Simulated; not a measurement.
# Zr2N: how settings move the results

The task, for Zr2N: sweep the smearing width on a coarse mesh.

Program: an electronic-structure code. Level of theory: DFT r2SCAN, scalar-relativistic, plane waves, PAW. These are calculated values, not measurements.

**1. The system as given**

Symmetry: P4_2/mnm, No. 136, tetragonal system. Conventional cell: a = 5.413 Å, b = 5.413 Å, c = 3.308 Å, α = 90.00°, β = 90.00°, γ = 90.00°. Zr (site symmetry m2m) has 3 N at 2.27 Å in its first shell of neighbours. Around N (site symmetry mmm) lie 6 Zr at 2.27 Å.

As a file:

```
Zr N
1.0
     5.41300    0.00000    0.00000
     0.00000    5.41300    0.00000
     0.00000    0.00000    3.30779
Zr N
4 2
Direct
  0.29613 0.29613 0.00000
  0.70387 0.70387 0.00000
  0.79613 0.20387 0.50000
  0.20387 0.79613 0.50000
  0.00000 0.00000 0.00000
  0.50000 0.50000 0.50000
```

The structure comes from the Materials Project (structure only); it is used as listed.

**2. The base input**

File input.yaml:

```yaml
crystal:
  lattice:
    - [5.41300273, 0.0, 0.0]
    - [0.0, 5.41300273, 0.0]
    - [0.0, 0.0, 3.30778919]
  atoms:
    - { symbol: Zr, position: [0.29612546, 0.29612546, 0.0] }
    - { symbol: Zr, position: [0.70387454, 0.70387454, 0.0] }
    - { symbol: Zr, position: [0.79612546, 0.20387454, 0.5] }
    - { symbol: Zr, position: [0.20387454, 0.79612546, 0.5] }
    - { symbol: "N", position: [0.0, 0.0, 0.0] }
    - { symbol: "N", position: [0.5, 0.5, 0.5] }
basis:
  ecutwfc: 500
kpoints:
  mp_grid: { grid: [8, 8, 10] }
hamiltonian:
  xc: r2scan
scf:
  occupations: { method: gaussian, width: 0.1 }
output:
  forces: true
  stress: true
  eigenvalues: true
  populations: true
```


**3. Smearing width on a coarse mesh set to Gaussian 0.01 eV**

input.yaml: that of step 2 with these lines changed.

```diff
@@ -15,3 +15,3 @@
 kpoints:
-  mp_grid: { grid: [8, 8, 10] }
+  mp_grid: { grid: [4, 4, 5] }
 hamiltonian:
@@ -19,3 +19,3 @@
 scf:
-  occupations: { method: gaussian, width: 0.1 }
+  occupations: { method: gaussian, width: 0.01 }
 output:
@@ -24,2 +24 @@
   eigenvalues: true
-  populations: true
```

Launch:

```console
$ dft run input.yaml --threads 1 --pin off --max-ram 2560MiB --backend cpu --events-out ev --progress --plain --runs-dir out
```

Standard output (excerpt; [...] marks lines left out):

```text
Warning: RAYON_NUM_THREADS=1 ignored (pool sized by the plan → 1); use --threads N
[...]
Pseudopotentials: kind: paw
Pseudopotential: Zr, paw, valence charge 12, recommended cutoff 500 eV (meta_gga), Zr.paw
Pseudopotential: N, paw, valence charge 5, recommended cutoff 500 eV (meta_gga), N.paw
Functional definition: r2SCAN
[...]
Crystal: 6 atoms, lattice volume = 96.920 Å³
Basis set: ecut = 500 eV, 2457 PW (Γ), exchange–correlation on 160×160×100 points (64 copies of the dense FFT grid, shifted against one another)
Bands: 35, of which v1, the nominal top of the filled ones, is band 29 counted from 1 (28 counted from 0)
Symmetry: 16 space group operations
Space group: P42/mnm (ITA 136), of the structure as read, at distance tolerance 4.6e-5 Å
k-points: 18 of 80
[...]
SCF iter   1: F=—  HF=-17557.873781 eV  |F-HF|=—  |Δ(HF+E_count)|=         —  Δρ=1.65e-2  dr2=3.40e-1  dr2_τ=2.81e-1  ethr=1.77e-3  ⟨swp⟩=5.8  Hψ=2577  notcnv=0
[...]
SCF iter   7: F=-17558.041736 eV  HF=-17558.041736 eV  |F-HF|=7.19e-9  |Δ(HF+E_count)|=   7.65e-8  Δρ=4.17e-6  dr2=2.14e-8  dr2_τ=1.41e-9  ethr=1.72e-10  ⟨swp⟩=6.1  Hψ=2562  notcnv=0
[...]
SCF converged after 7 iterations
Free energy (F): -17558.041736 eV
[...]
E sigma→0 (E₀):  -17558.041510 eV
Entropy (-TS):   -0.000450 eV (-0.075 meV/atom)
Fermi energy:    14.980469 eV
[...]
--- Forces (eV/Å), atoms counted from 1 ---
  atom   1  Zr     0.08970747     0.08970747     0.00000000
  atom   2  Zr    -0.08970747    -0.08970747     0.00000000
  atom   3  Zr     0.08970747    -0.08970747     0.00000000
  atom   4  Zr    -0.08970747     0.08970747     0.00000000
  atom   5  N      0.00000000     0.00000000     0.00000000
  atom   6  N      0.00000000     0.00000000     0.00000000
[...]
--- Stress (GPa, compression-positive) ---
        0.006487       0.000000       0.000000
        0.000000       0.006487       0.000000
        0.000000       0.000000      -0.681763
  P = ⅓ Tr σ = -0.2229 GPa (-2.229 kbar)
--- Band table (eV; the first three rows and the last of 18) ---
[...]
```

Wall time 3.4 s (1 thread of AMD EPYC 9R45 (Zen 5), shared host); peak memory 0.61 GiB.

Read-out: -2926.3403 eV/atom at zero smearing, pressure -0.22 GPa, largest force 0.127 eV/Å and no gap on the mesh.

**4. Smearing width on a coarse mesh set to Gaussian 0.05 eV**

input.yaml: that of step 3 with these lines changed.

```diff
@@ -19,3 +19,3 @@
 scf:
-  occupations: { method: gaussian, width: 0.01 }
+  occupations: { method: gaussian, width: 0.05 }
 output:
```

Launch:

```console
$ dft run input.yaml --threads 1 --pin off --max-ram 2560MiB --backend cpu --events-out ev --progress --plain --runs-dir out
```

Standard output (excerpt; [...] marks lines left out):

```text
Warning: RAYON_NUM_THREADS=1 ignored (pool sized by the plan → 1); use --threads N
[...]
[... 4 set-up lines as earlier in the session ...]
[...]
Crystal: 6 atoms, lattice volume = 96.920 Å³
Basis set: ecut = 500 eV, 2457 PW (Γ), exchange–correlation on 160×160×100 points (64 copies of the dense FFT grid, shifted against one another)
Bands: 35, of which v1, the nominal top of the filled ones, is band 29 counted from 1 (28 counted from 0)
[... 2 set-up lines as earlier in the session ...]
k-points: 18 of 80
[...]
SCF iter   1: F=—  HF=-17557.876816 eV  |F-HF|=—  |Δ(HF+E_count)|=         —  Δρ=1.65e-2  dr2=3.42e-1  dr2_τ=2.82e-1  ethr=1.77e-3  ⟨swp⟩=5.3  Hψ=2526  notcnv=0  defer=1
[...]
SCF iter   8: F=-17558.045149 eV  HF=-17558.045149 eV  |F-HF|=4.98e-10  |Δ(HF+E_count)|=   6.26e-8  Δρ=1.85e-6  dr2=3.29e-9  dr2_τ=3.99e-10  ethr=1.72e-10  ⟨swp⟩=5.5  Hψ=2163  notcnv=0
[...]
SCF converged after 8 iterations
Free energy (F): -17558.045149 eV
[...]
E sigma→0 (E₀):  -17558.042258 eV
Entropy (-TS):   -0.005781 eV (-0.963 meV/atom)
Fermi energy:    14.986575 eV
[...]
--- Forces (eV/Å), atoms counted from 1 ---
  atom   1  Zr     0.10023493     0.10023493     0.00000000
  atom   2  Zr    -0.10023493    -0.10023493     0.00000000
  atom   3  Zr     0.10023493    -0.10023493     0.00000000
  atom   4  Zr    -0.10023493     0.10023493     0.00000000
  atom   5  N      0.00000000    -0.00000000     0.00000000
  atom   6  N      0.00000000     0.00000000     0.00000000
[...]
--- Stress (GPa, compression-positive) ---
        0.047699       0.000000       0.000000
        0.000000       0.047699       0.000000
        0.000000       0.000000      -0.696322
  P = ⅓ Tr σ = -0.2003 GPa (-2.003 kbar)
--- Band table (eV; the first three rows and the last of 18) ---
[...]
```

Run time: 3.5 s. Hardware: 1 thread of AMD EPYC 9R45 (Zen 5), shared host; peak memory 0.61 GiB.

This run gives -2926.3404 eV/atom at zero smearing, pressure -0.20 GPa, largest force 0.142 eV/Å and no gap on the mesh.

**5. Smearing width on a coarse mesh set to Gaussian 0.1 eV**

input.yaml: that of step 4 with these lines changed.

```diff
@@ -19,3 +19,3 @@
 scf:
-  occupations: { method: gaussian, width: 0.05 }
+  occupations: { method: gaussian, width: 0.1 }
 output:
```

Launch:

```console
$ dft run input.yaml --threads 1 --pin off --max-ram 2560MiB --backend cpu --events-out ev --progress --plain --runs-dir out
```

Standard output (excerpt; [...] marks lines left out):

```text
Warning: RAYON_NUM_THREADS=1 ignored (pool sized by the plan → 1); use --threads N
[...]
[... 4 set-up lines as earlier in the session ...]
[...]
Crystal: 6 atoms, lattice volume = 96.920 Å³
Basis set: ecut = 500 eV, 2457 PW (Γ), exchange–correlation on 160×160×100 points (64 copies of the dense FFT grid, shifted against one another)
Bands: 35, of which v1, the nominal top of the filled ones, is band 29 counted from 1 (28 counted from 0)
[... 2 set-up lines as earlier in the session ...]
k-points: 18 of 80
[...]
SCF iter   1: F=—  HF=-17557.883604 eV  |F-HF|=—  |Δ(HF+E_count)|=         —  Δρ=1.65e-2  dr2=3.39e-1  dr2_τ=2.81e-1  ethr=1.77e-3  ⟨swp⟩=4.9  Hψ=2492  notcnv=0
[...]
SCF iter   8: F=-17558.052049 eV  HF=-17558.052049 eV  |F-HF|=6.40e-10  |Δ(HF+E_count)|=   3.43e-8  Δρ=1.47e-6  dr2=1.42e-9  dr2_τ=2.95e-10  ethr=1.72e-10  ⟨swp⟩=9.7  Hψ=2599  notcnv=0
[...]
SCF converged after 8 iterations
Free energy (F): -17558.052049 eV
[...]
E sigma→0 (E₀):  -17558.043878 eV
Entropy (-TS):   -0.016341 eV (-2.724 meV/atom)
Fermi energy:    15.002688 eV
[...]
--- Forces (eV/Å), atoms counted from 1 ---
  atom   1  Zr     0.10256148     0.10256148     0.00000000
  atom   2  Zr    -0.10256148    -0.10256148     0.00000000
  atom   3  Zr     0.10256148    -0.10256148     0.00000000
  atom   4  Zr    -0.10256148     0.10256148     0.00000000
  atom   5  N      0.00000000     0.00000000     0.00000000
  atom   6  N      0.00000000    -0.00000000     0.00000000
[...]
--- Stress (GPa, compression-positive) ---
        0.041438       0.000000       0.000000
        0.000000       0.041438       0.000000
        0.000000       0.000000      -0.624127
  P = ⅓ Tr σ = -0.1804 GPa (-1.804 kbar)
--- Band table (eV; the first three rows and the last of 18) ---
[...]
```

Run time: 3.6 s. Hardware: 1 thread of AMD EPYC 9R45 (Zen 5), shared host; peak memory 0.61 GiB.

Result: -2926.3406 eV/atom at zero smearing, pressure -0.18 GPa, largest force 0.145 eV/Å and no gap on the mesh.

**6. Smearing width on a coarse mesh: Gaussian 0.2 eV**

input.yaml: that of step 5 with these lines changed.

```diff
@@ -19,3 +19,3 @@
 scf:
-  occupations: { method: gaussian, width: 0.1 }
+  occupations: { method: gaussian, width: 0.2 }
 output:
```

Launch:

```console
$ dft run input.yaml --threads 1 --pin off --max-ram 2560MiB --backend cpu --events-out ev --progress --plain --runs-dir out
```

Standard output (excerpt; [...] marks lines left out):

```text
Warning: RAYON_NUM_THREADS=1 ignored (pool sized by the plan → 1); use --threads N
[...]
[... 4 set-up lines as earlier in the session ...]
[...]
Crystal: 6 atoms, lattice volume = 96.920 Å³
Basis set: ecut = 500 eV, 2457 PW (Γ), exchange–correlation on 160×160×100 points (64 copies of the dense FFT grid, shifted against one another)
Bands: 35, of which v1, the nominal top of the filled ones, is band 29 counted from 1 (28 counted from 0)
[... 2 set-up lines as earlier in the session ...]
k-points: 18 of 80
[...]
SCF iter   1: F=—  HF=-17557.905054 eV  |F-HF|=—  |Δ(HF+E_count)|=         —  Δρ=1.63e-2  dr2=3.31e-1  dr2_τ=2.79e-1  ethr=1.77e-3  ⟨swp⟩=4.4  Hψ=2432  notcnv=0
[...]
SCF iter   8: F=-17558.073156 eV  HF=-17558.073156 eV  |F-HF|=6.40e-10  |Δ(HF+E_count)|=   3.59e-8  Δρ=1.44e-6  dr2=1.41e-9  dr2_τ=2.62e-10  ethr=1.72e-10  ⟨swp⟩=8.6  Hψ=2466  notcnv=0
[...]
SCF converged after 8 iterations
Free energy (F): -17558.073156 eV
[...]
E sigma→0 (E₀):  -17558.046905 eV
Entropy (-TS):   -0.052503 eV (-8.750 meV/atom)
Fermi energy:    15.022735 eV
[...]
--- Forces (eV/Å), atoms counted from 1 ---
  atom   1  Zr     0.09033605     0.09033605     0.00000000
  atom   2  Zr    -0.09033605    -0.09033605     0.00000000
  atom   3  Zr     0.09033605    -0.09033605     0.00000000
  atom   4  Zr    -0.09033605     0.09033605     0.00000000
  atom   5  N      0.00000000     0.00000000     0.00000000
  atom   6  N      0.00000000     0.00000000     0.00000000
[...]
--- Stress (GPa, compression-positive) ---
       -0.047855       0.000000       0.000000
        0.000000      -0.047855       0.000000
        0.000000       0.000000      -0.360011
  P = ⅓ Tr σ = -0.1519 GPa (-1.519 kbar)
--- Band table (eV; the first three rows and the last of 18) ---
[...]
```

Run time: 3.6 s. Hardware: 1 thread of AMD EPYC 9R45 (Zen 5), shared host; peak memory 0.61 GiB.

This run gives -2926.3412 eV/atom at zero smearing, pressure -0.15 GPa, largest force 0.128 eV/Å and no gap on the mesh.

**7. Smearing width on a coarse mesh: Gaussian 0.4 eV**

input.yaml: that of step 6 with these lines changed.

```diff
@@ -19,3 +19,3 @@
 scf:
-  occupations: { method: gaussian, width: 0.2 }
+  occupations: { method: gaussian, width: 0.4 }
 output:
```

Launch:

```console
$ dft run input.yaml --threads 1 --pin off --max-ram 2560MiB --backend cpu --events-out ev --progress --plain --runs-dir out
```

Standard output (excerpt; [...] marks lines left out):

```text
Warning: RAYON_NUM_THREADS=1 ignored (pool sized by the plan → 1); use --threads N
[...]
[... 4 set-up lines as earlier in the session ...]
[...]
Crystal: 6 atoms, lattice volume = 96.920 Å³
Basis set: ecut = 500 eV, 2457 PW (Γ), exchange–correlation on 160×160×100 points (64 copies of the dense FFT grid, shifted against one another)
Bands: 35, of which v1, the nominal top of the filled ones, is band 29 counted from 1 (28 counted from 0)
[... 2 set-up lines as earlier in the session ...]
k-points: 18 of 80
[...]
SCF iter   1: F=—  HF=-17557.987531 eV  |F-HF|=—  |Δ(HF+E_count)|=         —  Δρ=1.60e-2  dr2=3.21e-1  dr2_τ=2.78e-1  ethr=1.77e-3  ⟨swp⟩=4.2  Hψ=2386  notcnv=0
[...]
SCF iter   8: F=-17558.154427 eV  HF=-17558.154427 eV  |F-HF|=7.79e-10  |Δ(HF+E_count)|=   4.30e-8  Δρ=1.33e-6  dr2=1.19e-9  dr2_τ=2.51e-10  ethr=1.72e-10  ⟨swp⟩=5.8  Hψ=2321  notcnv=0
[...]
SCF converged after 8 iterations
Free energy (F): -17558.154427 eV
[...]
E sigma→0 (E₀):  -17558.043242 eV
Entropy (-TS):   -0.222370 eV (-37.062 meV/atom)
Fermi energy:    15.042242 eV
[...]
--- Forces (eV/Å), atoms counted from 1 ---
  atom   1  Zr     0.05392699     0.05392699     0.00000000
  atom   2  Zr    -0.05392699    -0.05392699     0.00000000
  atom   3  Zr     0.05392699    -0.05392699     0.00000000
  atom   4  Zr    -0.05392699     0.05392699     0.00000000
  atom   5  N      0.00000000    -0.00000000     0.00000000
  atom   6  N      0.00000000     0.00000000     0.00000000
[...]
--- Stress (GPa, compression-positive) ---
       -0.113113       0.000000       0.000000
        0.000000      -0.113113       0.000000
        0.000000       0.000000      -0.048563
  P = ⅓ Tr σ = -0.0916 GPa (-0.916 kbar)
--- Band table (eV; the first three rows and the last of 18) ---
[...]
```

Wall time 3.7 s (1 thread of AMD EPYC 9R45 (Zen 5), shared host); peak memory 0.61 GiB.

Read-out: -2926.3405 eV/atom at zero smearing, pressure -0.09 GPa, largest force 0.076 eV/Å and no gap on the mesh.

**8. What the smearing width on a coarse mesh changes**

Energies are per atom, extrapolated to zero smearing, and count from the base run (8×8×10 mesh through Γ, Gaussian smearing of 0.1 eV). Pressure is positive in compression.

```
rule, width (eV)  ΔE (meV/atom)  ΔF, free energy (meV/atom)  pressure (GPa)  largest change of a force component (eV/Å)  SCF cycles  CPU time
   Gaussian 0.01           2.00                        2.88           -0.22                                       0.061           7     3.4 s
   Gaussian 0.05           1.88                        2.31           -0.20                                       0.072           8     3.5 s
    Gaussian 0.1           1.61                        1.16           -0.18                                       0.074           8     3.6 s
    Gaussian 0.2           1.10                       -2.36           -0.15                                       0.062           8     3.6 s
    Gaussian 0.4           1.72                       -15.9           -0.09                                       0.026           8     3.7 s
```

CPU times come from a shared host, so they are rough.

**9. Summary of results**

| quantity | value |
| --- | --- |
| largest energy shift, smearing width on a coarse mesh | 2.00 meV/atom at Gaussian 0.01 |

**Reading.** For the widths that shift F most, the extrapolation takes out most of the shift. On the coarse mesh the shift from the base is least at Gaussian 0.2 eV (1.10 meV/atom): a wider smearing hides a sparse mesh, up to the point where its own error takes over.
